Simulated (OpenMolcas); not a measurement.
# Ag⁵⁺ among point charges: CASSCF and CASPT2 levels and susceptibility

How does a field of 4 point charges split the states of Ag⁵⁺, and what χT follows?

The numbers are computed with OpenMolcas 26.06 (state-averaged CASSCF and CASPT2, spin-orbit coupling by RASSI with atomic mean-field integrals), except any that are marked as measured or tabulated.

### 1 What is computed

```
Species                           : Ag⁵⁺ (silver, Z = 47, 42 electrons)
Basis                             : ANO-RCC-VDZP [6s5p3d1f], 43 functions
Scalar Hamiltonian                : DKH2, point nucleus
Inactive shells                   : 1s 2s 2p 3s 3p 3d 4s 4p
Active space                      : 6 electrons in 5 orbitals (4d)
Some configurations of this space : 4d⁶
Orbitals                          : optimised for each spin and parity, averaged over all roots
```

The outer shells:

4d6
```
4d [↑↓][↑ ][↑ ][↑ ][↑ ]
```

The ion sits among 4 point charges of -2 e arranged as a tetrahedron (Td), 1.81 Å from the ion.

The work runs as a chain of OpenMolcas steps in one folder; each step below is one input file. Labels, J, g values, rates, χT and fits are worked out afterwards by a script from the matrices that RASSI stores.

### 2 One- and two-electron integrals

File a.inp:

```
&GATEWAY
Coord
1

Ag 0.0 0.0 0.0
Basis=ANO-RCC-VDZP
Group=NoSym
NoMove
AngMom=0.0 0.0 0.0
AMFI
XField
4 Angstrom 0
1.045004 1.045004 1.045004 -2.000000
1.045004 -1.045004 -1.045004 -2.000000
-1.045004 1.045004 -1.045004 -2.000000
-1.045004 -1.045004 1.045004 -2.000000
&SEWARD
```

Started as:

```console
> OMP_NUM_THREADS=1 MOLCAS_MEM=1689 MOLCAS_PROJECT=a pymolcas a.inp > a.log
```

Standard output:

```text
Basis set label: AG.ANO-RCC...6S5P3D1F.

      Electronic valence basis set:
      ------------------
      Associated Effective Charge  47.000000 au
      Associated Actual Charge     47.000000 au
      Nuclear Model: Point charge

      Shell  nPrim  nBasis  Cartesian Spherical Contaminant
         s      21       6        X
         p      18       5        X
         d      13       3                 X
         f       6       1                 X
                  Relativistic Douglas-Kroll-Hess integrals:
                    - DKH order of Hamiltonian: 2
                    - DKH order of Properties : 0
                  Atomic mean-field integrals
```

### 3 Reference wave functions, quintets, 5 roots

File a.inp:

```
&RASSCF
FileOrb=start.orb
Symmetry=1
Spin=5
nActEl=6 0 0
Inactive=18
Ras2=5
CIRoot=5 5 1
SDav=5
CIMx=300
Iter=120 100
PrWF=0.3
OrbListing=Nothing
MaxOrb=0
>>> COPY $Project.JobIph JOB001
```

start.orb holds the contracted functions of the basis, ordered by shell, or the orbitals of the step before.

Standard output, shortened:

```text
[...]
      Number of active orbitals                  5
[...]
      Spin quantum number                      2.0
[...]
      Active orbitals                            5
[...]
      Number of CSFs                             5
      Number of root(s) required                 5
[...]
      Convergence after  7 iterations
[...]
      Natural orbitals and occupation numbers for root  1
      sym 1:   1.000000   1.000000   2.000000   1.000000   1.000000
      Natural orbitals and occupation numbers for root  2
      sym 1:   1.000000   1.000000   1.000000   1.000000   2.000000
      Natural orbitals and occupation numbers for root  3
      sym 1:   1.000000   2.000000   1.000000   1.000000   1.000000
::    RASSCF root number  1 Total energy:  -5317.17452258
::    RASSCF root number  2 Total energy:  -5317.17452258
::    RASSCF root number  3 Total energy:  -5317.16076022
::    RASSCF root number  4 Total energy:  -5317.16076022
::    RASSCF root number  5 Total energy:  -5317.16076022
```

### 4 CASSCF: triplets, 45 roots

File a.inp:

```
&RASSCF
FileOrb=start.orb
Symmetry=1
Spin=3
nActEl=6 0 0
Inactive=18
Ras2=5
CIRoot=45 45 1
SDav=45
CIMx=300
Iter=120 100
PrWF=0.3
OrbListing=Nothing
MaxOrb=0
>>> COPY $Project.JobIph JOB002
```

Standard output, shortened:

```text
[...]
      Number of active orbitals                  5
[...]
      Spin quantum number                      1.0
[...]
      Active orbitals                            5
[...]
      Number of CSFs                            45
      Number of root(s) required                45
[...]
      Convergence after  7 iterations
[...]
      Natural orbitals and occupation numbers for root  1
      sym 1:   0.406809   1.001487   1.806250   1.779447   1.006007
      Natural orbitals and occupation numbers for root  2
      sym 1:   1.007516   0.999941   1.822359   1.761528   0.408656
      Natural orbitals and occupation numbers for root  3
      sym 1:   1.837410   0.411072   1.743642   0.991108   1.016768
::    RASSCF root number  1 Total energy:  -5317.07509169
::    RASSCF root number  2 Total energy:  -5317.07509169
::    RASSCF root number  3 Total energy:  -5317.07509169
[...]
::    RASSCF root number 27 Total energy:  -5317.03528857
::    RASSCF root number 28 Total energy:  -5317.02964653
::    RASSCF root number 29 Total energy:  -5317.02964653
::    RASSCF root number 30 Total energy:  -5317.02964653
```

### 5 CASSCF: singlets, 50 roots

File a.inp:

```
&RASSCF
FileOrb=start.orb
Symmetry=1
Spin=1
nActEl=6 0 0
Inactive=18
Ras2=5
CIRoot=50 50 1
SDav=50
CIMx=300
Iter=120 100
PrWF=0.3
OrbListing=Nothing
MaxOrb=0
>>> COPY $Project.JobIph JOB003
```

Standard output, shortened:

```text
[...]
      Number of active orbitals                  5
[...]
      Spin quantum number                      0.0
[...]
      Active orbitals                            5
[...]
      Number of CSFs                            50
      Number of root(s) required                50
[...]
      Convergence after  7 iterations
[...]
      Natural orbitals and occupation numbers for root  1
      sym 1:   0.700190   0.741709   1.739827   1.669810   1.148465
      Natural orbitals and occupation numbers for root  2
      sym 1:   0.578444   0.985200   1.669810   1.739827   1.026719
      Natural orbitals and occupation numbers for root  3
      sym 1:   0.825912   0.408524   1.710757   1.874570   1.180237
::    RASSCF root number  1 Total energy:  -5317.02318946
::    RASSCF root number  2 Total energy:  -5317.02318946
::    RASSCF root number  3 Total energy:  -5317.02283174
[...]
::    RASSCF root number 27 Total energy:  -5316.95894480
::    RASSCF root number 28 Total energy:  -5316.95894480
::    RASSCF root number 29 Total energy:  -5316.93656402
::    RASSCF root number 30 Total energy:  -5316.93656402
```

### 6 State interaction with spin-orbit coupling

File a.inp:

```
&RASSI
NrOfJobIphs=3 5 45 50
1 2 3 4 5
1 2 3 4 5 6 7 8 9 10 11 12 13 14 15 16 17 18 19 20 21 22 23 24 25 26 27
28 29 30 31 32 33 34 35 36 37 38 39 40 41 42 43 44 45
1 2 3 4 5 6 7 8 9 10 11 12 13 14 15 16 17 18 19 20 21 22 23 24 25 26 27
28 29 30 31 32 33 34 35 36 37 38 39 40 41 42 43 44 45 46 47 48 49 50
IphNames
JOB001
JOB002
JOB003
EJob
SpinOrbit
DIPRint=1.0
SOCoupling=1000.0
Subsets=2
Property=9
'ANGMOM' 1 'ANGMOM' 2 'ANGMOM' 3 'MLTPL  1' 1 'MLTPL  1' 2 'MLTPL  1' 3
'AMFI' 1 'AMFI' 2 'AMFI' 3
SOProperty=3
'ANGMOM' 1 'ANGMOM' 2 'ANGMOM' 3
```

Standard output, shortened:

```text
SPIN-FREE ENERGIES:
  (Shifted by EMIN (a.u.) =      -5317.1745225768)
 SF State       Relative EMIN(au)   Rel lowest level(eV)    D:o, cm**(-1)      L_eff
     1             0.0000000000        0.0000000000              0.0000         2.0
     2             0.0000000000        0.0000000000              0.0000         2.0
     3             0.0137623612        0.3744929255           3020.4891         2.0
     4             0.0137623612        0.3744929255           3020.4891         2.0
     5             0.0137623612        0.3744929255           3020.4891         2.0
     6             0.0994308855        2.7056522296          21822.5569         4.7
     7             0.0994308855        2.7056522296          21822.5569         4.7
     8             0.0994308855        2.7056522296          21822.5569         4.7
     9             0.1054088603        2.8683212124          23134.5708         5.0
    10             0.1054088603        2.8683212124          23134.5708         5.0
[...]
Eigenvalues of complex Hamiltonian:
   -----------------------------------
  (Shifted by EMIN (a.u.) =      -5317.1745225768)
 SO State       Relative EMIN(au)   Rel lowest level(eV)    D:o, cm**(-1)     J-value
     1            -0.0105902395        0.0000000000              0.0000         3.1
     2            -0.0098131108        0.0211467492            170.5600         2.4
     3            -0.0098131108        0.0211467492            170.5600         3.6
     4            -0.0098131108        0.0211467492            170.5600         3.1
     5            -0.0091590580        0.0389444324            314.1080         2.9
     6            -0.0091590580        0.0389444324            314.1080         3.2
     7            -0.0070993154        0.0949928816            766.1693         2.9
     8            -0.0070993154        0.0949928816            766.1693         2.9
     9            -0.0070993154        0.0949928816            766.1693         3.1
    10            -0.0019083748        0.2362455723           1905.4490         2.4
    11             0.0055222770        0.4384439074           3536.2886         2.5
[...]
```

These steps: 29 s of run time, 1 thread of Arm Neoverse V1, shared host.

States without spin-orbit coupling:

```tsv
state	degeneracy	E (cm-1)	free-ion L (%)
5E	2	0	D (100)
5T2	3	3020	D (100)
3T1	3	21823	H (80)
3E	2	23135	H (98)
3T2	3	24548	H (82)
3T1	3	24752	H (59)
3A2	1	26731	F (100)
3T1	3	26784	H (46)
3T2	3	27993	F (75)
3A1	1	28357	G (100)
3E	2	29722	G (95)
3T1	3	29815	G (64)
3T1	3	30558	P (37)
3T2	3	31797	G (92)
1E	2	33214	I (92)
1T2	3	33292	I (77)
1A2	1	34564	I (100)
1T2	3	35431	G (53)
1A1	1	35627	I (60)
1T1	3	35898	I (67)
3E	2	37195	D (97)
1T2	3	37367	I (75)
3T2	3	38361	D (98)
1E	2	38517	G (94)
```

With spin-orbit coupling:

```
E (cm-1)  Degeneracy  Label  2S+1
     0.0           1     A1     5
   170.6           3     T1     5
   314.1           2      E     5
   766.2           3     T2     5
    1905           1     A2     5
    3536           3     T2     5
    4615           3     T1     5
    5092           2      E     5
    5970           3     T2     5
    6540           3     T1     5
    6924           1     A1     5
   21858           3     T2     3
   22567           1     A1     3
   22593           2      E     3
   22745           3     T1     3
   23870           3     T2     3
   24293           3     T1     3
   24343           3     T2     3
   24507           2      E     3
   24692           2      E     3
   25074           1     A2     3
   25481           3     T2     3
   25528           3     T1     3
   26056           3     T1     3
```

The table of states holds 24 of 43 computed; the rest, higher up, is left out.

Powder χT (cm³ K/mol): 0.09 at 2 K, 0.22 at 5 K, 0.43 at 10 K, 0.87 at 20 K, 2.14 at 50 K, 3.58 at 100 K, 4.19 at 150 K, 4.47 at 200 K, 4.64 at 250 K, 4.74 at 300 K.

A ligand-field fit to the states below 45000 cm-1 gives 10Dq = -2875 cm-1, B = 1114 cm-1 and C = 4544 cm-1 (C/B = 4.08), with a deviation of 35 cm-1.

[end of part 1 of 2]
